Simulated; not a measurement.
# C₂H₈BNSi: single points with varied inputs, part 2 of 2

Gaussian basis; the settings change from run to run. The steps go on from the part before.

### 7 B97/6-31++G**

Set apart from the defaults: multiplicity 3, restricted open-shell orbitals, the search for lower states set to light.

File in.yaml:

```yaml
crystal:
  periodic: [false, false, false]
  atoms:
    - {symbol: C, position_ang: [-1.460108, 0.209875, 1.250991]}
    - {symbol: N, position_ang: [-0.477462, 0.751223, 0.379267]}
    - {symbol: B, position_ang: [0.440814, 1.598886, -0.092116]}
    - {symbol: C, position_ang: [0.130650, 0.273695, -0.885584]}
    - {symbol: Si, position_ang: [1.270652, -1.200634, -0.858786]}
    - {symbol: H, position_ang: [-1.150693, -0.771178, 1.626616]}
    - {symbol: H, position_ang: [-1.606784, 0.880264, 2.099573]}
    - {symbol: H, position_ang: [-2.415562, 0.084816, 0.730901]}
    - {symbol: H, position_ang: [1.002175, 2.626207, 0.078301]}
    - {symbol: H, position_ang: [-0.523547, 0.348114, -1.761325]}
    - {symbol: H, position_ang: [0.549237, -2.501041, -0.729657]}
    - {symbol: H, position_ang: [2.058196, -1.250581, -2.121012]}
    - {symbol: H, position_ang: [2.202830, -1.084447, 0.297631]}
basis:
  gaussian: {orbitals: "6-31++G**"}
magnetization: {spin_polarized: false, initial_magnetization: 2}
hamiltonian: {xc: {name: B97}}
scf: {lower_state_search: light}
output: {forces: true}
```

Started as:

```bash
$ dft run in.yaml --threads 4 --pin off --events-out ev --progress --plain --max-ram 10444MiB
```

Output:

```text
Functional definition: B97
  name "B97"
  cite "Becke, J. Chem. Phys. 107, 8554 (1997) doi:10.1063/1.475007"
  parameter cx = 0.1943
  parameter cx0 = 0.8094
  parameter cx1 = 0.5073
  parameter cx2 = 0.7481
  parameter css0 = 0.1737
  parameter css1 = 2.3487
  parameter css2 = -2.4868
  parameter cos0 = 0.9454
  parameter cos1 = 0.7471
  parameter cos2 = -4.5961
  exchange = spin_sum(e_x_unif_s*poly(b97_u_x, cx0, cx1, cx2)) + cx*exact_x
  correlation = spin_sum(e_c_pw_same_spin*poly(b97_u_same, css0, css1, css2))
      + integral(e_c_pw_opposite_spin*poly(b97_u_opposite, cos0, cos1, cos2))
1320 factors; integrals over basis functions are off by at most 1.1e-3 eV
mean field evaluation 1: about -12219.3215 eV, gradient 7.7e1 eV
mean field evaluation 2: about -12219.6058 eV, gradient 7.7e1 eV
mean field evaluation 4: about -12238.0131 eV, gradient 2.4e1 eV
mean field evaluation 8: about -12239.8273 eV, gradient 1.0e0 eV
mean field evaluation 16: about -12239.8582 eV, gradient 1.1e-1 eV
mean field evaluation 32: about -12239.8587 eV, gradient 2.7e-4 eV
mean field evaluation 64: about -12223.2520 eV, gradient 4.4e1 eV
mean field evaluation 96: about -12227.9678 eV, gradient 9.2e0 eV
mean field -12239.85865501 eV, -449.8065090976 hartree, gradient 2.4e-5 eV, S^2 2.000000; 7 other end points of the search recorded, 0 dependent functions left out
the calculation of the forces begins
reference -12239.85874727 eV, -449.8065124878 hartree; 24, 22 occupied and 123, 125 virtual orbitals, 1320 factors
Total energy: -12239.85874727 eV, -449.8065124878 hartree
Atom 0 at    -1.460108     0.209875     1.250991 Å, force     0.015511     0.544602     0.066393 eV/Å
Atom 1 at    -0.477462     0.751223     0.379267 Å, force    -4.589782    -6.210180     1.256762 eV/Å
Atom 2 at     0.440814     1.598886    -0.092116 Å, force     5.695869     5.228193    -2.613733 eV/Å
Atom 3 at     0.130650     0.273695    -0.885584 Å, force    -0.941255     1.746856     1.155550 eV/Å
Atom 4 at     1.270652    -1.200634    -0.858786 Å, force     0.826849    -0.547621     0.374293 eV/Å
Atom 5 at    -1.150693    -0.771178     1.626616 Å, force     0.088692    -0.269855    -0.012855 eV/Å
Atom 6 at    -1.606784     0.880264     2.099573 Å, force     0.008702     0.095432     0.091598 eV/Å
Atom 7 at    -2.415562     0.084816     0.730901 Å, force    -0.230563    -0.111684    -0.174397 eV/Å
Atom 8 at     1.002175     2.626207     0.078301 Å, force    -0.032751    -0.165190     0.009530 eV/Å
Atom 9 at    -0.523547     0.348114    -1.761325 Å, force    -0.371330    -0.453906    -0.035126 eV/Å
Atom 10 at     0.549237    -2.501041    -0.729657 Å, force    -0.192456    -0.075894    -0.062400 eV/Å
Atom 11 at     2.058196    -1.250581    -2.121012 Å, force    -0.147880     0.166495    -0.006934 eV/Å
Atom 12 at     2.202830    -1.084447     0.297631 Å, force    -0.129606     0.052751    -0.048681 eV/Å
Dipole moment:    -0.665971    -0.598634     0.208963 e Å
```

It took 19 s on 4 threads of Arm Neoverse V2, shared host; peak memory 0.63 GiB.

Largest force 8.161 eV/Å, dipole 4.42 D.

### 8 r2SCANh/def2-SVPD

Set apart from the defaults: D3(BJ) with three-body dispersion, relativity set to none.

Edit in.yaml of step 7 so:

```diff
@@ -17,6 +17,4 @@
 basis:
-  gaussian: {orbitals: "6-31++G**"}
-magnetization: {spin_polarized: false, initial_magnetization: 2}
-hamiltonian: {xc: {name: B97}}
-scf: {lower_state_search: light}
+  gaussian: {orbitals: def2-SVPD}
+hamiltonian: {xc: {name: r2SCANh}, dispersion: d3bjatm, pseudopotentials: {relativity: none}}
 output: {forces: true}
```

Launched as before.

Output:

```text
Functional definition: r2SCANh
  name "r2SCANh"
  cite "Bursch, Neugebauer, Ehlert & Grimme, J. Chem. Phys. 156, 134105 (2022) doi:10.1063/5.0086040"
  cite "Furness, Kaplan, Ning, Perdew & Sun, J. Phys. Chem. Lett. 11, 8208 (2020) doi:10.1021/acs.jpclett.0c02405"
  cite "Furness, Kaplan, Ning, Perdew & Sun, J. Phys. Chem. Lett. 11, 9248 (2020) doi:10.1021/acs.jpclett.0c03077"
  parent r2scan
  parameter a = 0.1
  parameter k0 = 0.174
  parameter k1 = 0.065
  parameter a1 = 4.9479
  exchange = (1 - a)*r2scan_x(k0 = k0, k1 = k1, a1 = a1) + a*exact_x
  correlation = r2scan_c
1412 factors; their error is unknown
mean field evaluation 1: about -12231.8909 eV, gradient 5.1e1 eV
mean field evaluation 2: about -12222.5301 eV, gradient 8.0e1 eV
mean field evaluation 4: about -12238.1779 eV, gradient 4.6e0 eV
mean field evaluation 8: about -12238.2280 eV, gradient 3.8e-1 eV
mean field evaluation 16: about -12238.2113 eV, gradient 1.5e-4 eV
mean field -12238.21134553 eV, -449.7459715908 hartree, gradient 1.2e-5 eV, S^2 0.000000; 0 other end points of the search recorded, 0 dependent functions left out
the calculation of the forces begins
reference -12238.21135918 eV, -449.7459720921 hartree; 23, 23 occupied and 145, 145 virtual orbitals, 1412 factors
Total energy: -12238.29366384 eV, -449.7489967328 hartree
Atom 0 at    -1.460108     0.209875     1.250991 Å, force     0.039983     0.028201    -0.030446 eV/Å
Atom 1 at    -0.477462     0.751223     0.379267 Å, force    -0.096615    -0.023753     0.094608 eV/Å
Atom 2 at     0.440814     1.598886    -0.092116 Å, force     0.096223     0.130115    -0.032786 eV/Å
Atom 3 at     0.130650     0.273695    -0.885584 Å, force     0.064827     0.003591     0.033126 eV/Å
Atom 4 at     1.270652    -1.200634    -0.858786 Å, force     0.079626    -0.117331     0.005330 eV/Å
Atom 5 at    -1.150693    -0.771178     1.626616 Å, force     0.050034    -0.174430     0.059228 eV/Å
Atom 6 at    -1.606784     0.880264     2.099573 Å, force    -0.028332     0.104308     0.142044 eV/Å
Atom 7 at    -2.415562     0.084816     0.730901 Å, force    -0.159596    -0.030903    -0.087307 eV/Å
Atom 8 at     1.002175     2.626207     0.078301 Å, force     0.070396     0.118388     0.012476 eV/Å
Atom 9 at    -0.523547     0.348114    -1.761325 Å, force    -0.161582     0.027305    -0.198432 eV/Å
Atom 10 at     0.549237    -2.501041    -0.729657 Å, force    -0.037448    -0.068644     0.005003 eV/Å
Atom 11 at     2.058196    -1.250581    -2.121012 Å, force     0.038843    -0.005942    -0.060106 eV/Å
Atom 12 at     2.202830    -1.084447     0.297631 Å, force     0.043640     0.009097     0.057263 eV/Å
Dipole moment:    -0.316833     0.074597     0.188839 e Å
```

Run time: 3.5 s. Hardware: 4 threads of Arm Neoverse V2, shared host.

Largest force 0.257 eV/Å, dipole 1.81 D.

### 9 CAM-B3LYP/6-31G

Set apart from the defaults: atoms shaken by 0.08 Å.

File in.yaml:

```yaml
crystal:
  periodic: [false, false, false]
  atoms:
    - {symbol: C, position_ang: [-1.632849, 0.203850, 1.180231]}
    - {symbol: N, position_ang: [-0.555942, 0.772931, 0.329137]}
    - {symbol: B, position_ang: [0.439603, 1.659672, 0.032046]}
    - {symbol: C, position_ang: [0.152406, 0.251537, -0.951798]}
    - {symbol: Si, position_ang: [1.223121, -1.190374, -0.766413]}
    - {symbol: H, position_ang: [-1.200488, -0.763592, 1.526540]}
    - {symbol: H, position_ang: [-1.607835, 0.874198, 2.065257]}
    - {symbol: H, position_ang: [-2.357501, 0.070048, 0.619256]}
    - {symbol: H, position_ang: [0.986243, 2.692132, 0.180259]}
    - {symbol: H, position_ang: [-0.541589, 0.371472, -1.782570]}
    - {symbol: H, position_ang: [0.638578, -2.483010, -0.730003]}
    - {symbol: H, position_ang: [2.140281, -1.145679, -2.101929]}
    - {symbol: H, position_ang: [2.232722, -0.906944, 0.239712]}
basis:
  gaussian: {orbitals: 6-31G}
hamiltonian: {xc: {name: CAM-B3LYP}}
output: {forces: true}
```

Same command.

Output:

```text
Functional definition: CAM-B3LYP
  name "CAM-B3LYP"
  cite "Yanai, Tew & Handy, Chem. Phys. Lett. 393, 51 (2004) doi:10.1016/j.cplett.2004.06.011"
  cite "Iikura, Tsuneda, Yanai & Hirao, J. Chem. Phys. 115, 3540 (2001) doi:10.1063/1.1383587"
  cite "Becke, Phys. Rev. A 38, 3098 (1988) doi:10.1103/PhysRevA.38.3098"
  cite "Lee, Yang & Parr, Phys. Rev. B 37, 785 (1988) doi:10.1103/PhysRevB.37.785"
  cite "Vosko, Wilk & Nusair, Can. J. Phys. 58, 1200 (1980) doi:10.1139/p80-159"
  parameter alpha = 0.19
  parameter beta = 0.46
  parameter omega = 0.33/bohr
  parameter ac = 0.81
  # Exact exchange under (alpha + beta erf(omega r))/r, Becke's under what is left of 1/r.
  exchange = (1 - alpha - beta)*b88_x + beta*b88_x_sr(omega) + alpha*exact_x + beta*exact_x_lr(omega)
  correlation = (1 - ac)*vwn5_c + ac*lyp_c
908 factors; integrals over basis functions are off by at most 2.1e-4 eV
376 factors; integrals over basis functions are off by at most 6.2e-6 eV
mean field evaluation 1: about -12236.2935 eV, gradient 4.0e1 eV
mean field evaluation 2: about -12234.4481 eV, gradient 5.0e1 eV
mean field evaluation 4: about -12240.1644 eV, gradient 2.3e0 eV
mean field evaluation 8: about -12240.3737 eV, gradient 1.2e-1 eV
mean field evaluation 16: about -12240.3738 eV, gradient 6.9e-5 eV
mean field -12240.37375837 eV, -449.8254387968 hartree, gradient 6.9e-5 eV, S^2 0.000000; 0 other end points of the search recorded, 0 dependent functions left out
the calculation of the forces begins
reference -12240.37388075 eV, -449.8254432942 hartree; 23, 23 occupied and 42, 42 virtual orbitals, 908 factors
Total energy: -12240.37388075 eV, -449.8254432942 hartree
Atom 0 at    -1.632849     0.203850     1.180231 Å, force    10.344737     1.364625     5.202650 eV/Å
Atom 1 at    -0.555942     0.772931     0.329137 Å, force     0.870833     0.455645    -0.113572 eV/Å
Atom 2 at     0.439603     1.659672     0.032046 Å, force    -1.320760    -1.949977    -1.302852 eV/Å
Atom 3 at     0.152406     0.251537    -0.951798 Å, force    -1.723856     2.844370     1.995138 eV/Å
Atom 4 at     1.223121    -1.190374    -0.766413 Å, force     2.514390     0.634613    -2.719415 eV/Å
Atom 5 at    -1.200488    -0.763592     1.526540 Å, force    -0.720723     0.256177    -0.020438 eV/Å
Atom 6 at    -1.607835     0.874198     2.065257 Å, force    -1.211770    -0.434965    -0.565481 eV/Å
Atom 7 at    -2.357501     0.070048     0.619256 Å, force    -8.009953    -1.012074    -4.735627 eV/Å
Atom 8 at     0.986243     2.692132     0.180259 Å, force     0.018507    -0.097221     0.217390 eV/Å
Atom 9 at    -0.541589     0.371472    -1.782570 Å, force     0.451344    -0.105138    -0.358885 eV/Å
Atom 10 at     0.638578    -2.483010    -0.730003 Å, force    -0.687830    -1.526372     0.323828 eV/Å
Atom 11 at     2.140281    -1.145679    -2.101929 Å, force    -0.872497    -0.293361     1.107340 eV/Å
Atom 12 at     2.232722    -0.906944     0.239712 Å, force     0.347577    -0.136321     0.969925 eV/Å
Dipole moment:    -0.427542     0.003343     0.356575 e Å
```

Wall time 1.1 s (4 threads of Arm Neoverse V2, shared host).

Largest force 11.659 eV/Å, dipole 2.67 D.

### 10 PBE0-DH/def2-mTZVPP

Options: multiplicity 3, a point charge of 0.50 e beside it, relativity set to scalar, high accuracy, the search for lower states set to off.

File in.yaml:

```yaml
crystal:
  periodic: [false, false, false]
  atoms:
    - {symbol: C, position_ang: [-1.460108, 0.209875, 1.250991]}
    - {symbol: N, position_ang: [-0.477462, 0.751223, 0.379267]}
    - {symbol: B, position_ang: [0.440814, 1.598886, -0.092116]}
    - {symbol: C, position_ang: [0.130650, 0.273695, -0.885584]}
    - {symbol: Si, position_ang: [1.270652, -1.200634, -0.858786]}
    - {symbol: H, position_ang: [-1.150693, -0.771178, 1.626616]}
    - {symbol: H, position_ang: [-1.606784, 0.880264, 2.099573]}
    - {symbol: H, position_ang: [-2.415562, 0.084816, 0.730901]}
    - {symbol: H, position_ang: [1.002175, 2.626207, 0.078301]}
    - {symbol: H, position_ang: [-0.523547, 0.348114, -1.761325]}
    - {symbol: H, position_ang: [0.549237, -2.501041, -0.729657]}
    - {symbol: H, position_ang: [2.058196, -1.250581, -2.121012]}
    - {symbol: H, position_ang: [2.202830, -1.084447, 0.297631]}
basis:
  gaussian: {orbitals: def2-mTZVPP, point_charges: [{charge: 0.50, position_ang: [4.714, 0.743, 0.464]}]}
magnetization: {spin_polarized: true, initial_magnetization: 2}
hamiltonian: {xc: {name: PBE0-DH}, pseudopotentials: {relativity: scalar}}
accuracy: high
scf: {lower_state_search: off}
output: {forces: true}
```

Same command.

Output:

```text
Functional definition: PBE0-DH
  name "PBE0-DH"
  cite "Brémond & Adamo, J. Chem. Phys. 135, 024106 (2011) doi:10.1063/1.3604569"
  cite "Perdew, Burke & Ernzerhof, Phys. Rev. Lett. 77, 3865 (1996) doi:10.1103/PhysRevLett.77.3865"
  parameter a = 1/2
  parameter c = 1/8
  exchange = (1 - a)*pbe_x + a*exact_x
  correlation = (1 - c)*pbe_c + c*(mp2_os + mp2_ss)
these checks for a lower state are left out or cut short: starts, cluster_reference, orbital_swaps, neighbouring_geometries, increment
3232 factors; integrals over basis functions are off by at most 4.5e-9 eV
mean field evaluation 1: about -12243.2519 eV, gradient 3.0e1 eV
mean field evaluation 2: about -12243.3018 eV, gradient 3.0e1 eV
mean field evaluation 4: about -12248.2536 eV, gradient 4.6e0 eV
mean field evaluation 8: about -12248.4286 eV, gradient 5.2e-1 eV
mean field evaluation 16: about -12248.4381 eV, gradient 4.1e-3 eV
mean field evaluation 32: about -12248.4381 eV, gradient 2.6e-7 eV
mean field -12248.43805342 eV, -450.1217961735 hartree, gradient 1.5e-8 eV, S^2 2.014621; 0 other end points of the search recorded, 0 dependent functions left out
9 core orbitals not correlated: weight in the atoms' cores, before any rotation towards them, 1.000 or more for the frozen orbitals, at most 0.000 for the correlated occupied ones
reference -12248.43805595 eV, -450.1217962667 hartree; 15, 13 occupied and 124, 126 virtual orbitals, 3232 factors
second order -21.80922924 eV of doubles, -0.00000000 eV of singles
the calculation of the forces begins
Total energy: -12251.16420961 eV, -450.2219805657 hartree
Relativity: scalar
Atom 0 at    -1.460108     0.209875     1.250991 Å, force     0.037593     0.455494     0.138744 eV/Å
Atom 1 at    -0.477462     0.751223     0.379267 Å, force    -4.879959    -6.378255     1.058349 eV/Å
Atom 2 at     0.440814     1.598886    -0.092116 Å, force     6.068182     4.723841    -2.658253 eV/Å
Atom 3 at     0.130650     0.273695    -0.885584 Å, force    -0.792648     1.727143     1.432920 eV/Å
Atom 4 at     1.270652    -1.200634    -0.858786 Å, force     0.254694    -0.418084     0.291303 eV/Å
Atom 5 at    -1.150693    -0.771178     1.626616 Å, force     0.054766     0.030038    -0.155810 eV/Å
Atom 6 at    -1.606784     0.880264     2.099573 Å, force     0.064596    -0.051598    -0.136589 eV/Å
Atom 7 at    -2.415562     0.084816     0.730901 Å, force     0.111066    -0.040960    -0.083278 eV/Å
Atom 8 at     1.002175     2.626207     0.078301 Å, force    -0.236350    -0.150790    -0.083869 eV/Å
Atom 9 at    -0.523547     0.348114    -1.761325 Å, force    -0.230405    -0.322186     0.218524 eV/Å
Atom 10 at     0.549237    -2.501041    -0.729657 Å, force     0.013492     0.162474    -0.042972 eV/Å
Atom 11 at     2.058196    -1.250581    -2.121012 Å, force    -0.171233     0.195264     0.158734 eV/Å
Atom 12 at     2.202830    -1.084447     0.297631 Å, force    -0.140532     0.027152    -0.128006 eV/Å
Dipole moment:    -0.945371    -0.605319     0.170062 e Å
Checks for a lower state left out: starts, cluster_reference, orbital_swaps, neighbouring_geometries, increment
```

Run time: 31 s. Hardware: 4 threads of Arm Neoverse V2, shared host; peak memory 1.2 GiB.

Largest force 8.137 eV/Å, dipole 5.45 D, ⟨S²⟩ 2.015.

### 11 All runs side by side

```tsv
level	charge	multiplicity	geometry	functions	energy (eV)	time
SPW92/def2-TZVPD	0	1	relaxed	263	-12176.743	1.8 s
wB97X/6-31G	-1	2	relaxed	65	-12240.370	4.4 s
wB97X/def2-TZVP	0	1	relaxed	209	-12247.915	2.7 s
r2SCAN0/6-31G	0	3	scaled	65	-12233.155	1.9 s
r2SCAN/cc-pVTZ-DK	0	1	shaken	266	-12263.308	4.2 s
B97/6-31++G**	0	3	relaxed	147	-12239.859	19 s
r2SCANh/def2-SVPD	0	1	relaxed	168	-12238.294	3.5 s
CAM-B3LYP/6-31G	0	1	shaken	65	-12240.374	1.1 s
PBE0-DH/def2-mTZVPP	0	3	relaxed, point charge	148	-12251.164	31 s
```

### 12 What came out

What follows sums up all 2 parts.

```
                                         quantity                      value
                                             runs                          9
                                         quickest     CAM-B3LYP/6-31G, 1.1 s
                                          slowest  PBE0-DH/def2-mTZVPP, 31 s
spread of total energies, same state and geometry                    71.2 eV
                  dipole, same state and geometry             1.76 to 1.91 D
```

In words: PBE0-DH/def2-mTZVPP took 29 times as long as CAM-B3LYP/6-31G. The jobs differ in tasks and options as well as level. The totals spread over 71 eV; they can't be compared across methods or bases. At the PBE0-D4/def2-TZVP geometry and in the same state, the sound runs without point charges leave forces up to 0.65 eV/Å (SPW92/def2-TZVPD), against 11.7 eV/Å where the atoms were moved. At that geometry and state the dipole changes by 8 % between the lowest and highest value.
